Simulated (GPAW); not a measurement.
# CrN (R-3m) in GPAW: a series of runs, part 2 of 2

GPAW 26.7.0. Earlier steps stand in the parts before.

### 4 Hyperfine couplings, PBE+U, collinear spin, ferromagnetic start

Contents of run.py:

```python
import numpy as np
from ase.dft.bandgap import bandgap
from ase.io import read, write
from ase.units import GPa
from gpaw import GPAW, PW
from gpaw.hyperfine import hyperfine_parameters

atoms = read('POSCAR')
atoms.set_initial_magnetic_moments([3.0, 0.0])

calc = GPAW(mode=PW(680),
            xc='PBE',
            kpts={'size': (11, 11, 11), 'gamma': True},
            occupations={'name': 'fermi-dirac', 'width': 0.05},
            setups={'Cr': ':d,4.0'},
            nbands=15,
            convergence={'density': 1e-05, 'energy': 1e-05},
            maxiter=150,
            txt='gpaw.txt')
atoms.calc = calc
energy = atoms.get_potential_energy()
forces = atoms.get_forces()
stress = atoms.get_stress()
calc.write('gs.gpw')
write('result.traj', atoms)
print(f'Energy: {energy:.6f} eV')
print('Forces (eV/A):')
print(forces.round(4))
print('Stress (GPa):', (stress / GPa).round(3))
print('Moments:', calc.get_magnetic_moments().round(3))
print('Fermi level:', round(calc.get_fermi_level(), 4), 'eV')
print(f'Gap: {bandgap(calc)[0]:.4f} eV, direct: {bandgap(calc, direct=True)[0]:.4f} eV')

mu_N = 3.15245125e-8  # eV/T
for core in (False, True):
    try:
        A = hyperfine_parameters(calc, exclude_core=not core)
    except AssertionError:
        print('The core levels were not found')
        break
    for a, A_vv in zip(atoms, A):
        iso = np.trace(A_vv) / 3
        dip = np.linalg.eigvalsh(A_vv - iso * np.eye(3))
        print('with core' if core else 'valence', a.symbol, f'contact field {iso / (2 * mu_N):.3f} T, dipolar',
              *(dip / (2 * mu_N)).round(3), 'T')
```

Contents of POSCAR:

```
CrN
1.0
    1.5045756221      0.8686671404      2.2801290340
   -1.5045756221      0.8686671404      2.2801290340
    0.0000000000     -1.7373342808      2.2801290340
Cr N
1 1
Direct
    0.0000000000      0.0000000000      0.0000000000
    0.5000000000      0.5000000000      0.5000000000
```

Potentials or basis: GPAW PAW data sets (gpaw-data 1.2.1), pw.

Launch:

```console
$ OMP_NUM_THREADS=1 python run.py
```

gpaw.txt:

```text
__  _  _
 | _ |_)|_||  |
 |__||  | ||/\| - 26.7.0

Input parameters:
  mode=PW(ecut=680.0),
  convergence={'density': 1e-05, 'energy': 1e-05},
  kpts=MonkhorstPack(size=(11, 11, 11), gamma=True),
  maxiter=150,
  nbands=15,
  occupations=Occupations(name='fermi-dirac', width=0.05),
  setups={'Cr': ':d,4.0'},
  xc=XC(name='PBE')

Diagonalizing LCAO Hamiltonian
Converting LCAO to pw mode

       N

       Cr

Atoms  # Å, Bohr magnetons
|   | symbol |        x |        y |        z |    initial magnetic moments |
|---|--------|----------|----------|----------|-----------------------------|
| 0 |     Cr | 0.000000 | 0.000000 | 0.000000 | ( 0.0000,  0.0000,  3.0000) |
| 1 |      N | 0.000000 | 0.000000 | 3.420194 | ( 0.0000,  0.0000,  0.0000) |

Unit cell  # Å
| periodic |         x |         y |        z |  lengths |    angles |
|----------|-----------|-----------|----------|----------|-----------|
|      yes |  1.504576 |  0.868667 | 2.280129 | 2.866587 | 63.318529 |
|      yes | -1.504576 |  0.868667 | 2.280129 | 2.866587 | 63.318529 |
|      yes |  0.000000 | -1.737334 | 2.280129 | 2.866587 | 63.318529 |

Number of symmetries: 12
Symmetry operations  # r_c * U_cc + t_c -> r_c
|    | kind |            matrix            |
|----|------|------------------------------|
|  0 |  E   |  1, 0, 0,  0, 1, 0,  0, 0, 1 |
|  1 |  σ   |  1, 0, 0,  0, 0, 1,  0, 1, 0 |
|  2 |  σ   |  0, 1, 0,  1, 0, 0,  0, 0, 1 |
|  3 |  C3  |  0, 1, 0,  0, 0, 1,  1, 0, 0 |
|  4 |  C3  |  0, 0, 1,  1, 0, 0,  0, 1, 0 |
|  5 |  σ   |  0, 0, 1,  0, 1, 0,  1, 0, 0 |
|  6 |  C2  |  0, 0,-1,  0,-1, 0, -1, 0, 0 |
|  7 |  S6  |  0, 0,-1, -1, 0, 0,  0,-1, 0 |
|  8 |  S6  |  0,-1, 0,  0, 0,-1, -1, 0, 0 |
|  9 |  C2  |  0,-1, 0, -1, 0, 0,  0, 0,-1 |
| 10 |  C2  | -1, 0, 0,  0, 0,-1,  0,-1, 0 |
| 11 |  i   | -1, 0, 0,  0,-1, 0,  0, 0,-1 |

BZ-sampling:
  Number of BZ points: 1331
  Number of IBZ points: 146

  Monkhorst-Pack size: [11, 11, 11]
  Monkhorst-Pack shift: [0, 0, 0]

K-points  # in reciprocal-cell coordinates
|     |                                coordinates |     weight |
[... 113 lines left out ...]
poisson solver:
  ecut: 5440.0  # eV

xc functional:
  name: PBE with 2 nearest neighbor stencil

convergence criteria:
- Maximum integral of absolute [dens]ity change: 1e-05 electrons / valence electron
- Maximum [total energy] change in last 3 cyles: 1e-05 eV / valence electron
- Maximum integral of absolute [eigenst]ate change: 4e-08 eV^2 / valence electron
maximum number of iterations: 150

SCF iterations
|iter     | |      energy | eigst |  dens |  magmom |
|---------|-|-------------|-------|-------|---------|
|iter:   1| |  -15.898786 | -0.08 |       |  +2.9877|
|iter:   2| |  -15.739889 | -1.92 | -0.56 |  +2.9857|
|iter:   3| |  -16.543532 | -0.96 | -0.60 |  +3.0168|
|iter:   4| |  -17.015266 | -1.67 | -1.01 |  +3.0168|
|iter:   5| |  -17.043065 | -2.57 | -1.57 |  +3.0137|
|iter:   6| |  -17.053188 | -3.47 | -1.93 |  +3.0043|
|iter:   7| |  -17.059410 | -3.34 | -2.11 |  +2.9979|
|iter:   8| |  -17.059660 | -4.33 | -2.51 |  +2.9988|
|iter:   9| |  -17.059670 | -6.17 | -3.31 |  +2.9998|
|iter:  10| |  -17.059671c| -6.91 | -3.71 |  +3.0001|
|iter:  11| |  -17.059671c| -7.91c| -4.40 |  +3.0001|
|iter:  12| |  -17.059671c| -7.72c| -4.97 |  +3.0001|
|iter:  13| |  -17.059671c| -7.93c| -4.98 |  +3.0001|
|iter:  14| |  -17.059671c| -8.83c| -5.48c|  +3.0001|

Converged in 14 steps
Energy contributions relative to reference atoms: (reference = -30064.098954)

Energy contributions:
  Kinetic:          11.158665
  Coulomb:         -13.065446
  Zero:              0.221422
  External:          0.000000
  Xc:              -15.374164
  Entropy:          -0.000296
  Spinorbit:         0.000000
  ----------------------------
  Free energy:     -17.059819
  Extrapolated:    -17.059671

dipole moment: (-0.000000, -0.000000, -16.637949)  # |e|*Ang

Total magnetic moment: (0.000000, 0.000000, 3.000058)

Local magnetic moments
|        x |        y |         z |
|----------|----------|-----------|
| 0.000000 | 0.000000 |  2.882051 |  # Cr   0
| 0.000000 | 0.000000 | -0.026259 |  # N    1

Fermi level: 10.829
Eigenvalues  # (at kpt = [0.000, 0.000, 0.000])
| band index |      eig [eV] | occ [0-1] |      eig [eV] | occ [0-1] |
|------------|---------------|-----------|---------------|-----------|
|          0 |        -5.693 |     1.000 |        -5.560 |     1.000 |
|          1 |         5.796 |     1.000 |        10.129 |     1.000 |
|          2 |         5.800 |     1.000 |        10.129 |     1.000 |
|          3 |         6.260 |     1.000 |        10.705 |     0.923 |
|          4 |        10.211 |     1.000 |        13.219 |     0.000 |
|          5 |        10.211 |     1.000 |        13.224 |     0.000 |
|          6 |        10.798 |     0.654 |        13.523 |     0.000 |
|          7 |        10.874 |     0.290 |        13.523 |     0.000 |
|          8 |        10.877 |     0.280 |        14.118 |     0.000 |
|          9 |        17.308 |     0.000 |        18.159 |     0.000 |
|         10 |        20.085 |     0.000 |        22.041 |     0.000 |
|         11 |        20.085 |     0.000 |        22.046 |     0.000 |
|         12 |        20.091 |     0.000 |        22.088 |     0.000 |
|        ... |               |           |               |           |
|         14 |        28.717 |     0.000 |        29.824 |     0.000 |

Gap: 0.076 eV
Transition (v -> c):
  (s=0, k=0, n=6, [0.00, 0.00, 0.00]) -> (s=0, k=0, n=7, [0.00, 0.00, 0.00])
No difference between direct/indirect transitions

Forces  # eV/Ang
|        x |        y |        z |
|----------|----------|----------|
| -0.00000 | -0.00000 |  0.00000 |  # Cr   0
|  0.00000 |  0.00000 | -0.00000 |  # N    1

Stress tensor  # eV/Ang^3
|         x |         y |         z |
|-----------|-----------|-----------|
| -0.077405 |  0.000000 | -0.000000 |
|  0.000000 | -0.077405 | -0.000000 |
| -0.000000 | -0.000000 | -0.228669 |

# Writing to gs.gpw (mode='')
```

stdout:

```text
Energy: -17.059671 eV
Forces (eV/A):
[[-0. -0.  0.]
 [ 0.  0. -0.]]
Stress (GPa): [-12.402 -12.402 -36.637  -0.     -0.      0.   ]
Moments: [ 2.882 -0.026]
Fermi level: 10.8294 eV
Gap: 0.0765 eV, direct: 0.0765 eV
valence Cr contact field 23.084 T, dipolar -0.399 -0.399 0.799 T
valence N contact field -4.282 T, dipolar -0.008 0.004 0.004 T
with core Cr contact field -8.301 T, dipolar -0.399 -0.399 0.799 T
with core N contact field -4.006 T, dipolar -0.008 0.004 0.004 T
```

Run time: 89 s. Hardware: 1 thread of Intel Xeon Platinum 8375C at 2.90GHz (Ice Lake), shared host; peak memory 0.21 GiB.

Results:

| Property | Result |
| --- | --- |
| Free energy | -17.0598 eV |
| Pressure | 20.5 GPa |
| Band gap on the k mesh | 0.08 eV, direct |
| Net moment | 3.00 μB per cell |
| Site moments | Cr +2.88; N -0.03 μB |

Caveat: the cutoff is short for stress and forces, so pressures can be off by a GPa or more; the dipolar part lacks the spin inside other atoms' spheres; an odd mesh through Γ misses points on the zone boundary, where band edges often lie; a cell with one magnetic atom can't hold antiferromagnetic order, which such compounds often take.

### 5 Hyperfine couplings, PBE+U, collinear spin, ferromagnetic start

run.py, as its differences from that of step 4:

```diff
@@ -14,3 +14,3 @@
             occupations={'name': 'fermi-dirac', 'width': 0.05},
-            setups={'Cr': ':d,4.0'},
+            setups={'Cr': ':d,2.0'},
             nbands=15,
```

POSCAR is that of step 4.

Potentials or basis: GPAW PAW data sets (gpaw-data 1.2.1), pw.

Launch:

```console
$ OMP_NUM_THREADS=1 python run.py
```

gpaw.txt:

```text
__  _  _
 | _ |_)|_||  |
 |__||  | ||/\| - 26.7.0

Input parameters:
  mode=PW(ecut=680.0),
  convergence={'density': 1e-05, 'energy': 1e-05},
  kpts=MonkhorstPack(size=(11, 11, 11), gamma=True),
  maxiter=150,
  nbands=15,
  occupations=Occupations(name='fermi-dirac', width=0.05),
  setups={'Cr': ':d,2.0'},
  xc=XC(name='PBE')

Diagonalizing LCAO Hamiltonian
Converting LCAO to pw mode

       N

       Cr

Atoms  # Å, Bohr magnetons
|   | symbol |        x |        y |        z |    initial magnetic moments |
|---|--------|----------|----------|----------|-----------------------------|
| 0 |     Cr | 0.000000 | 0.000000 | 0.000000 | ( 0.0000,  0.0000,  3.0000) |
| 1 |      N | 0.000000 | 0.000000 | 3.420194 | ( 0.0000,  0.0000,  0.0000) |

Unit cell  # Å
| periodic |         x |         y |        z |  lengths |    angles |
|----------|-----------|-----------|----------|----------|-----------|
|      yes |  1.504576 |  0.868667 | 2.280129 | 2.866587 | 63.318529 |
|      yes | -1.504576 |  0.868667 | 2.280129 | 2.866587 | 63.318529 |
|      yes |  0.000000 | -1.737334 | 2.280129 | 2.866587 | 63.318529 |

Number of symmetries: 12
Symmetry operations  # r_c * U_cc + t_c -> r_c
|    | kind |            matrix            |
|----|------|------------------------------|
|  0 |  E   |  1, 0, 0,  0, 1, 0,  0, 0, 1 |
|  1 |  σ   |  1, 0, 0,  0, 0, 1,  0, 1, 0 |
|  2 |  σ   |  0, 1, 0,  1, 0, 0,  0, 0, 1 |
|  3 |  C3  |  0, 1, 0,  0, 0, 1,  1, 0, 0 |
|  4 |  C3  |  0, 0, 1,  1, 0, 0,  0, 1, 0 |
|  5 |  σ   |  0, 0, 1,  0, 1, 0,  1, 0, 0 |
|  6 |  C2  |  0, 0,-1,  0,-1, 0, -1, 0, 0 |
|  7 |  S6  |  0, 0,-1, -1, 0, 0,  0,-1, 0 |
|  8 |  S6  |  0,-1, 0,  0, 0,-1, -1, 0, 0 |
|  9 |  C2  |  0,-1, 0, -1, 0, 0,  0, 0,-1 |
| 10 |  C2  | -1, 0, 0,  0, 0,-1,  0,-1, 0 |
| 11 |  i   | -1, 0, 0,  0,-1, 0,  0, 0,-1 |

BZ-sampling:
  Number of BZ points: 1331
  Number of IBZ points: 146

  Monkhorst-Pack size: [11, 11, 11]
  Monkhorst-Pack shift: [0, 0, 0]

K-points  # in reciprocal-cell coordinates
|     |                                coordinates |     weight |
|-----|--------------------------------------------|------------|
|   0 | (  0.00000000,   0.00000000,   0.00000000) | 0.00075131 |
|   1 | (  0.09090909,   0.00000000,  -0.09090909) | 0.00450789 |
|   2 | (  0.09090909,   0.00000000,   0.00000000) | 0.00450789 |
[... 108 lines left out ...]

poisson solver:
  ecut: 5440.0  # eV

xc functional:
  name: PBE with 2 nearest neighbor stencil

convergence criteria:
- Maximum integral of absolute [dens]ity change: 1e-05 electrons / valence electron
- Maximum [total energy] change in last 3 cyles: 1e-05 eV / valence electron
- Maximum integral of absolute [eigenst]ate change: 4e-08 eV^2 / valence electron
maximum number of iterations: 150

SCF iterations
|iter     | |      energy | eigst |  dens |  magmom |
|---------|-|-------------|-------|-------|---------|
|iter:   1| |  -17.316230 | -0.10 |       |  +2.9877|
|iter:   2| |  -17.077588 | -1.95 | -0.59 |  +2.9756|
|iter:   3| |  -17.171732 | -0.90 | -0.64 |  +2.9230|
|iter:   4| |  -17.498495 | -2.21 | -0.99 |  +2.9177|
|iter:   5| |  -17.559980 | -2.07 | -1.31 |  +2.9456|
|iter:   6| |  -17.567487 | -3.36 | -1.98 |  +2.9665|
|iter:   7| |  -17.569056 | -4.16 | -2.40 |  +2.9785|
|iter:   8| |  -17.569436 | -4.47 | -2.58 |  +2.9831|
|iter:   9| |  -17.569444 | -5.80 | -3.23 |  +2.9807|
|iter:  10| |  -17.569443c| -7.43c| -3.85 |  +2.9799|
|iter:  11| |  -17.569442c| -7.89c| -4.44 |  +2.9798|
|iter:  12| |  -17.569442c| -8.47c| -5.19c|  +2.9798|

Converged in 12 steps
Energy contributions relative to reference atoms: (reference = -30064.098954)

Energy contributions:
  Kinetic:           7.618750
  Coulomb:         -10.284315
  Zero:              0.238915
  External:          0.000000
  Xc:              -15.141527
  Entropy:          -0.002529
  Spinorbit:         0.000000
  ----------------------------
  Free energy:     -17.570706
  Extrapolated:    -17.569442

dipole moment: (0.000000, 0.000000, -16.637120)  # |e|*Ang

Total magnetic moment: (0.000000, 0.000000, 2.979773)

Local magnetic moments
|        x |        y |         z |
|----------|----------|-----------|
| 0.000000 | 0.000000 |  2.807914 |  # Cr   0
| 0.000000 | 0.000000 | -0.014777 |  # N    1

Fermi level: 10.814
Eigenvalues  # (at kpt = [0.000, 0.000, 0.000])
| band index |      eig [eV] | occ [0-1] |      eig [eV] | occ [0-1] |
|------------|---------------|-----------|---------------|-----------|
|          0 |        -5.850 |     1.000 |        -5.678 |     1.000 |
|          1 |         7.331 |     1.000 |         9.957 |     1.000 |
|          2 |         7.334 |     1.000 |         9.958 |     1.000 |
|          3 |         7.836 |     1.000 |        10.517 |     0.997 |
|          4 |         9.999 |     1.000 |        12.444 |     0.000 |
|          5 |         9.999 |     1.000 |        12.449 |     0.000 |
|          6 |        10.549 |     0.995 |        12.779 |     0.000 |
|          7 |        10.551 |     0.995 |        12.779 |     0.000 |
|          8 |        10.569 |     0.993 |        13.216 |     0.000 |
|          9 |        17.190 |     0.000 |        18.065 |     0.000 |
|         10 |        20.218 |     0.000 |        22.131 |     0.000 |
|         11 |        20.220 |     0.000 |        22.135 |     0.000 |
|         12 |        20.223 |     0.000 |        22.176 |     0.000 |
|         13 |        26.527 |     0.000 |        27.153 |     0.000 |
|         14 |        29.233 |     0.000 |        31.088 |     0.000 |

No gap
No difference between direct/indirect transitions

Forces  # eV/Ang
|       x |       y |        z |
|---------|---------|----------|
| 0.00000 | 0.00000 |  0.00000 |  # Cr   0
| 0.00000 | 0.00000 | -0.00000 |  # N    1

Stress tensor  # eV/Ang^3
|         x |         y |         z |
|-----------|-----------|-----------|
| -0.044807 |  0.000000 | -0.000000 |
|  0.000000 | -0.044807 | -0.000000 |
| -0.000000 | -0.000000 | -0.187500 |

# Writing to gs.gpw (mode='')
```

Run time: 80 s. Hardware: 1 thread of Intel Xeon Platinum 8375C at 2.90GHz (Ice Lake), shared host; peak memory 0.21 GiB.

What came out:

```
Free energy            : -17.5707 eV
Pressure               : 14.8 GPa
Band gap on the k mesh : none (metal or under the smearing width)
Net moment             : 2.98 μB per cell
Site moments           : Cr +2.81; N -0.01 μB
```

Stress tensor (GPa, compression positive):
```
 7.18  0.00  0.00
 0.00  7.18  0.00
 0.00  0.00 30.04
```

Levels at points of the mesh, in eV from the Fermi level:
Spin up:
```csv
k point,band 3,band 4,band 5,band 6,band 7,band 8,band 9,band 10,band 11
"(0.00, 0.00, 0.00)",-3.48,-2.98,-0.82,-0.82,-0.27,-0.26,-0.25,6.38,9.40
```
Spin down:
```tsv
k point	band 2	band 3	band 4	band 5	band 6	band 7
(0.00, 0.00, 0.00)	-0.86	-0.86	-0.30	1.63	1.63	1.96
```

Caveat: the cutoff is short for stress and forces, so pressures can be off by a GPa or more; the dipolar part lacks the spin inside other atoms' spheres; a cell with one magnetic atom can't hold antiferromagnetic order, which such compounds often take.

### 6 The runs side by side

```csv
task,level,U,k mesh,cutoff (eV),ranks,gap on the mesh (eV),pressure (GPa),moment (μB)
equation of state,r2SCAN,-,9 × 9 × 9,800,4,-,-,-
hyperfine couplings,PBE,-,11 × 11 × 11,680,-,none,-2.6,2.44
hyperfine couplings,PBE+U,Cr d U = 4 eV,11 × 11 × 11,680,-,0.08,20.5,3.00
hyperfine couplings,PBE+U,Cr d U = 2 eV,11 × 11 × 11,680,-,none,14.8,2.98
```

Alike in all rows: potentials or basis GPAW PAW data sets (gpaw-data 1.2.1), pw; spin collinear, ferromagnetic start; cell as given; smearing fermi-dirac 0.05 eV.

On the cell as given the gap runs from zero (PBE) to 0.08 eV (PBE+U). The pressure there spans -2.6 GPa (PBE) to 20.5 GPa (PBE+U); a positive pressure means that this level wants a larger cell, a negative one a smaller.

Caveats: the cutoff is short for stress and forces, so pressures can be off by a GPa or more (some runs); the dipolar part lacks the spin inside other atoms' spheres (some runs); a cell with one magnetic atom can't hold antiferromagnetic order, which such compounds often take (some runs); the PAW data sets were made with another functional, which shifts forces and pressure a little (some runs); an odd mesh through Γ misses points on the zone boundary, where band edges often lie (some runs).

Total energies depend on the potentials used, so only differences within one code and one set of settings carry meaning.
